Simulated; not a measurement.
**C₃H₆BI: one molecule under many settings**

Aim: run C₃H₆BI under a spread of inputs, and see what each costs and gives.

Program: an electronic-structure code, Gaussian basis. Level of theory: the settings change from run to run. These are calculated values, not measurements.

## 1. The geometry

The structure was relaxed beforehand with PBE0-D4 in a triple-zeta def2 set. I takes a core potential in def2 sets; no spin-orbit term is included.

11 atoms, charge 0, spin multiplicity 1.

Atoms are counted from 1 here; the program's logs count them from 0.

Bond lengths: C1–C2 1.336 Å, C1–H6 1.086 Å, C1–H7 1.086 Å, C2–B3 1.542 Å, C2–H8 1.090 Å, B3–C4 1.557 Å, B3–H9 1.198 Å, C4–I5 2.169 Å, C4–H10 1.086 Å, C4–H11 1.087 Å. Angles: C2–C1–H6 120.8°, C2–C1–H7 122.8°, H6–C1–H7 116.5°, C1–C2–B3 121.4°, C1–C2–H8 117.7°, B3–C2–H8 120.8°, C2–B3–C4 122.0°, C2–B3–H9 119.7°, C4–B3–H9 118.3°, B3–C4–I5 90.1°, B3–C4–H10 119.3°, B3–C4–H11 119.3°, I5–C4–H10 105.3°, I5–C4–H11 105.6°, H10–C4–H11 112.2°.

## 2. SPW92/def2-TZVPD

Options: relativity set to none.

in.yaml

```yaml
crystal:
  periodic: [false, false, false]
  atoms:
    - {symbol: C, position_ang: [-1.728181, -0.666518, 1.004317]}
    - {symbol: C, position_ang: [-0.699184, -0.665480, 0.152937]}
    - {symbol: B, position_ang: [0.366715, 0.449104, 0.181851]}
    - {symbol: C, position_ang: [1.665625, 0.369914, -0.673348]}
    - {symbol: I, position_ang: [0.701717, 1.503858, -2.251881]}
    - {symbol: H, position_ang: [-1.867725, 0.149097, 1.708039]}
    - {symbol: H, position_ang: [-2.461344, -1.467456, 1.040180]}
    - {symbol: H, position_ang: [-0.607946, -1.507141, -0.534024]}
    - {symbol: H, position_ang: [0.217519, 1.395205, 0.902035]}
    - {symbol: H, position_ang: [2.529915, 0.960042, -0.384140]}
    - {symbol: H, position_ang: [1.948389, -0.577724, -1.125364]}
basis:
  gaussian: {orbitals: def2-TZVPD}
hamiltonian: {xc: {name: SPW92}, pseudopotentials: {relativity: none}}
```

Command:

```console
$ dft run in.yaml --threads 4 --pin off --events-out ev --progress --plain --max-ram 10444MiB
```

Log:

```text
Functional definition: SPW92
  name "SPW92"
  cite "Dirac, Proc. Camb. Phil. Soc. 26, 376 (1930) doi:10.1017/S0305004100016108"
  cite "Slater, Phys. Rev. 81, 385 (1951) doi:10.1103/PhysRev.81.385"
  cite "Perdew & Wang, Phys. Rev. B 45, 13244 (1992) doi:10.1103/PhysRevB.45.13244"
  exchange = slater_x
  correlation = pw_c
1407 factors; their error is unknown
mean field evaluation 1: about -11893.9504 eV, gradient 1.2e2 eV
mean field evaluation 2: about -11098.3374 eV, gradient 4.0e2 eV
mean field evaluation 4: about -11934.5082 eV, gradient 3.3e1 eV
mean field evaluation 8: about -11937.5039 eV, gradient 1.3e0 eV
mean field evaluation 16: about -11937.4588 eV, gradient 2.9e-3 eV
mean field -11937.45884606 eV, -438.6935210925 hartree, gradient 6.7e-5 eV, S^2 0.000000; 0 other end points of the search recorded, 0 dependent functions left out
reference -11937.45890236 eV, -438.6935231613 hartree; 27, 27 occupied and 234, 234 virtual orbitals, 1407 factors
Total energy: -11937.45890236 eV, -438.6935231613 hartree
```

Wall time 1.2 s (4 threads of Intel Xeon Platinum 8488C, shared host); peak memory 0.35 GiB.

## 3. wB97X/def2-SVP

Options: high accuracy.

in.yaml, as its differences from that of step 2:

```diff
@@ -15,3 +15,5 @@
 basis:
-  gaussian: {orbitals: def2-TZVPD}
-hamiltonian: {xc: {name: SPW92}, pseudopotentials: {relativity: none}}
+  gaussian: {orbitals: def2-SVP}
+hamiltonian: {xc: {name: wB97X}}
+accuracy: high
+output: {forces: true}
```

Launched as before.

Log (excerpt; [...] marks lines left out):

```text
Functional definition: wB97X
  name "wB97X"
  cite "Chai & Head-Gordon, J. Chem. Phys. 128, 084106 (2008) doi:10.1063/1.2834918"
  cite "Becke, J. Chem. Phys. 107, 8554 (1997) doi:10.1063/1.475007"
[...]
  # The coefficients of nought are those of the uniform gas.
[...]
      + exact_x_lr(omega)
[...]
      + integral(e_c_pw_opposite_spin*poly(b97_u_opposite, 1, cos1, cos2, cos3, cos4))
2795 factors; integrals over basis functions are off by at most 9.4e-9 eV
455 factors; integrals over basis functions are off by at most 1.9e-9 eV
[...]
mean field -11982.59801363 eV, -440.3523549044 hartree, gradient 5.2e-8 eV, S^2 0.000000; 0 other end points of the search recorded, 0 dependent functions left out
[...]
reference -11982.59801064 eV, -440.3523547942 hartree; 27, 27 occupied and 85, 85 virtual orbitals, 2795 factors
Total energy: -11982.59801064 eV, -440.3523547942 hartree
[...]
Atom 1 at    -0.699184    -0.665480     0.152937 Å, force    -0.062921    -0.072353    -0.011534 eV/Å
Atom 2 at     0.366715     0.449104     0.181851 Å, force     0.153736    -0.072041     0.139916 eV/Å
Atom 3 at     1.665625     0.369914    -0.673348 Å, force    -0.187394     0.182421    -0.224630 eV/Å
Atom 4 at     0.701717     1.503858    -2.251881 Å, force     0.013191     0.112002    -0.234080 eV/Å
Atom 5 at    -1.867725     0.149097     1.708039 Å, force    -0.056333     0.267285     0.244795 eV/Å
Atom 6 at    -2.461344    -1.467456     1.040180 Å, force    -0.241376    -0.259524     0.006467 eV/Å
Atom 7 at    -0.607946    -1.507141    -0.534024 Å, force     0.033400    -0.243889    -0.200679 eV/Å
Atom 8 at     0.217519     1.395205     0.902035 Å, force    -0.045926     0.257519     0.207619 eV/Å
Atom 9 at     2.529915     0.960042    -0.384140 Å, force     0.279245     0.151265     0.160665 eV/Å
Atom 10 at     1.948389    -0.577724    -1.125364 Å, force     0.089121    -0.325904    -0.067571 eV/Å
Dipole moment:     0.075248    -0.184192     0.065854 e Å
```

Wall time 11 s (4 threads of Intel Xeon Platinum 8488C, shared host); peak memory 0.82 GiB.

Largest force 0.367 eV/Å, dipole 1.01 D.

## 4. HSE06/x2c-TZVPPall

This run has D4 dispersion, the search for lower states set to off.

in.yaml, as its differences from that of step 3:

```diff
@@ -15,5 +15,5 @@
 basis:
-  gaussian: {orbitals: def2-SVP}
-hamiltonian: {xc: {name: wB97X}}
-accuracy: high
+  gaussian: {orbitals: x2c-TZVPPall}
+hamiltonian: {xc: {name: HSE06}, dispersion: d4}
+scf: {lower_state_search: off}
 output: {forces: true}
```

Same command.

Log (excerpt; [...] marks lines left out):

```text
Functional definition: HSE06
  name "HSE06"
  cite "Heyd, Scuseria & Ernzerhof, J. Chem. Phys. 118, 8207 (2003) doi:10.1063/1.1564060"
  cite "Krukau, Vydrov, Izmaylov & Scuseria, J. Chem. Phys. 125, 224106 (2006) doi:10.1063/1.2404663"
  cite "Heyd & Scuseria, J. Chem. Phys. 120, 7274 (2004) doi:10.1063/1.1668634"
  cite "Ernzerhof & Perdew, J. Chem. Phys. 109, 3313 (1998) doi:10.1063/1.476928"
  cite "Perdew, Burke & Ernzerhof, Phys. Rev. Lett. 77, 3865 (1996) doi:10.1103/PhysRevLett.77.3865"
  parent pbe
[...]
  # The whole range is PBE's own exchange, as in plane waves. The composition of these papers is wPBEh.
[...]
1671 factors; their error is unknown
121 factors; integrals over basis functions are off by at most 3.5e-7 eV
[...]
Atom 2 at     0.366715     0.449104     0.181851 Å, force    -0.004037     0.017111    -0.007750 eV/Å
Atom 3 at     1.665625     0.369914    -0.673348 Å, force     0.040750    -0.026864     0.024837 eV/Å
Atom 4 at     0.701717     1.503858    -2.251881 Å, force    -0.011290     0.005598    -0.007354 eV/Å
Atom 5 at    -1.867725     0.149097     1.708039 Å, force     0.003934    -0.017091    -0.014575 eV/Å
Atom 6 at    -2.461344    -1.467456     1.040180 Å, force     0.015779     0.014986    -0.000943 eV/Å
Atom 7 at    -0.607946    -1.507141    -0.534024 Å, force    -0.002598     0.016114     0.011674 eV/Å
Atom 8 at     0.217519     1.395205     0.902035 Å, force     0.001437    -0.014360    -0.007274 eV/Å
Atom 9 at     2.529915     0.960042    -0.384140 Å, force    -0.024347    -0.014084    -0.010868 eV/Å
Atom 10 at     1.948389    -0.577724    -1.125364 Å, force    -0.010069     0.026432     0.008817 eV/Å
Dipole moment:     0.099008    -0.184251     0.041360 e Å
Checks for a lower state left out: stability, starts, cluster_reference, orbital_swaps, neighbouring_geometries, increment
```

Wall time 5.5 s (4 threads of Intel Xeon Platinum 8488C, shared host); peak memory 0.95 GiB.

Largest force 0.055 eV/Å, dipole 1.02 D.

## 5. PBE/ANO-RCC-VTZP

Options: relativity set to scalar.

in.yaml, as its differences from that of step 4:

```diff
@@ -15,5 +15,4 @@
 basis:
-  gaussian: {orbitals: x2c-TZVPPall}
-hamiltonian: {xc: {name: HSE06}, dispersion: d4}
-scf: {lower_state_search: off}
+  gaussian: {orbitals: ANO-RCC-VTZP}
+hamiltonian: {xc: {name: PBE}, pseudopotentials: {relativity: scalar}}
 output: {forces: true}
```

Launched as before.

Log (excerpt; [...] marks lines left out):

```text
Functional definition: PBE
  name "PBE"
  cite "Perdew, Burke & Ernzerhof, Phys. Rev. Lett. 77, 3865 (1996) doi:10.1103/PhysRevLett.77.3865"
  parent pbe
[...]
1853 factors; their error is unknown
[...]
mean field -197496.58073622 eV, -7257.8654740658 hartree, gradient 1.7e-5 eV, S^2 0.000000; 0 other end points of the search recorded, 0 dependent functions left out
[...]
reference -197496.58079915 eV, -7257.8654763784 hartree; 41, 41 occupied and 231, 231 virtual orbitals, 1853 factors
Total energy: -197496.58079915 eV, -7257.8654763784 hartree
Relativity: scalar
Atom 0 at    -1.728181    -0.666518     1.004317 Å, force    -0.309896    -0.036688     0.232854 eV/Å
Atom 1 at    -0.699184    -0.665480     0.152937 Å, force     0.367848     0.127921    -0.213097 eV/Å
Atom 2 at     0.366715     0.449104     0.181851 Å, force    -0.049626    -0.007135    -0.048479 eV/Å
Atom 3 at     1.665625     0.369914    -0.673348 Å, force     0.050989    -0.073893     0.147391 eV/Å
Atom 4 at     0.701717     1.503858    -2.251881 Å, force    -0.118170     0.145358    -0.186445 eV/Å
Atom 5 at    -1.867725     0.149097     1.708039 Å, force    -0.043440     0.161806     0.152223 eV/Å
Atom 6 at    -2.461344    -1.467456     1.040180 Å, force    -0.160707    -0.163820     0.024110 eV/Å
Atom 7 at    -0.607946    -1.507141    -0.534024 Å, force     0.023788    -0.174822    -0.146913 eV/Å
Atom 8 at     0.217519     1.395205     0.902035 Å, force    -0.014271     0.099669     0.081454 eV/Å
Atom 9 at     2.529915     0.960042    -0.384140 Å, force     0.183549     0.109241     0.049437 eV/Å
Atom 10 at     1.948389    -0.577724    -1.125364 Å, force     0.069937    -0.187637    -0.092537 eV/Å
Dipole moment:     0.094183    -0.173513     0.019477 e Å
```

Wall time 6.5 s (4 threads of Intel Xeon Platinum 8488C, shared host); peak memory 0.64 GiB.

Largest force 0.444 eV/Å, dipole 0.95 D.

## 6. B2PLYP/ANO-RCC-VTZP

This run has charge -1, multiplicity 2, a point charge of -1.00 e beside it, the search for lower states set to full.

in.yaml, as its differences from that of step 5:

```diff
@@ -15,4 +15,7 @@
 basis:
-  gaussian: {orbitals: ANO-RCC-VTZP}
-hamiltonian: {xc: {name: PBE}, pseudopotentials: {relativity: scalar}}
+  gaussian: {orbitals: ANO-RCC-VTZP, point_charges: [{charge: -1.00, position_ang: [6.201, 0.891, 0.320]}]}
+total_charge: -1
+magnetization: {spin_polarized: true, initial_magnetization: 1}
+hamiltonian: {xc: {name: B2PLYP}}
+scf: {lower_state_search: full}
 output: {forces: true}
```

Launched as before.

Log (excerpt; [...] marks lines left out):

```text
Functional definition: B2PLYP
  name "B2PLYP"
  cite "Grimme, J. Chem. Phys. 124, 034108 (2006) doi:10.1063/1.2148954"
  cite "Becke, Phys. Rev. A 38, 3098 (1988) doi:10.1103/PhysRevA.38.3098"
  cite "Lee, Yang & Parr, Phys. Rev. B 37, 785 (1988) doi:10.1103/PhysRevB.37.785"
[...]
1744 factors; integrals over basis functions are off by at most 1.2e-3 eV
[...]
mean field -197481.60074415 eV, -7257.3149695107 hartree, gradient 7.4e-6 eV, S^2 0.778567; 10 other end points of the search recorded, 0 dependent functions left out
22 core orbitals not correlated: weight in the atoms' cores, before any rotation towards them, 1.000 or more for the frozen orbitals, at most 0.000 for the correlated occupied ones
reference -197481.60094073 eV, -7257.3149767351 hartree; 20, 19 occupied and 230, 231 virtual orbitals, 1744 factors
second order -40.24224845 eV of doubles, -0.00000000 eV of singles
[...]
Atom 1 at    -0.699184    -0.665480     0.152937 Å, force     1.509717     0.741163    -0.455689 eV/Å
Atom 2 at     0.366715     0.449104     0.181851 Å, force     0.796392    -1.424437     0.620821 eV/Å
Atom 3 at     1.665625     0.369914    -0.673348 Å, force    -0.244601    -0.722032     1.898119 eV/Å
Atom 4 at     0.701717     1.503858    -2.251881 Å, force    -0.473369     1.574309    -2.789468 eV/Å
Atom 5 at    -1.867725     0.149097     1.708039 Å, force    -0.017780    -0.094398     0.001672 eV/Å
Atom 6 at    -2.461344    -1.467456     1.040180 Å, force    -0.082776    -0.012916     0.073622 eV/Å
Atom 7 at    -0.607946    -1.507141    -0.534024 Å, force     0.014563     0.019563    -0.034402 eV/Å
Atom 8 at     0.217519     1.395205     0.902035 Å, force    -0.119962     0.163672    -0.028742 eV/Å
Atom 9 at     2.529915     0.960042    -0.384140 Å, force    -0.022465    -0.095338    -0.152809 eV/Å
Atom 10 at     1.948389    -0.577724    -1.125364 Å, force    -0.042740     0.145591    -0.014427 eV/Å
Dipole moment:     0.871906     0.299353    -0.668292 e Å
```

It took 1.7 min on 4 threads of Intel Xeon Platinum 8488C, shared host; peak memory 1.8 GiB.

Largest force 3.238 eV/Å, ⟨S²⟩ 0.779.

(Part 1 of 2 ends here.)
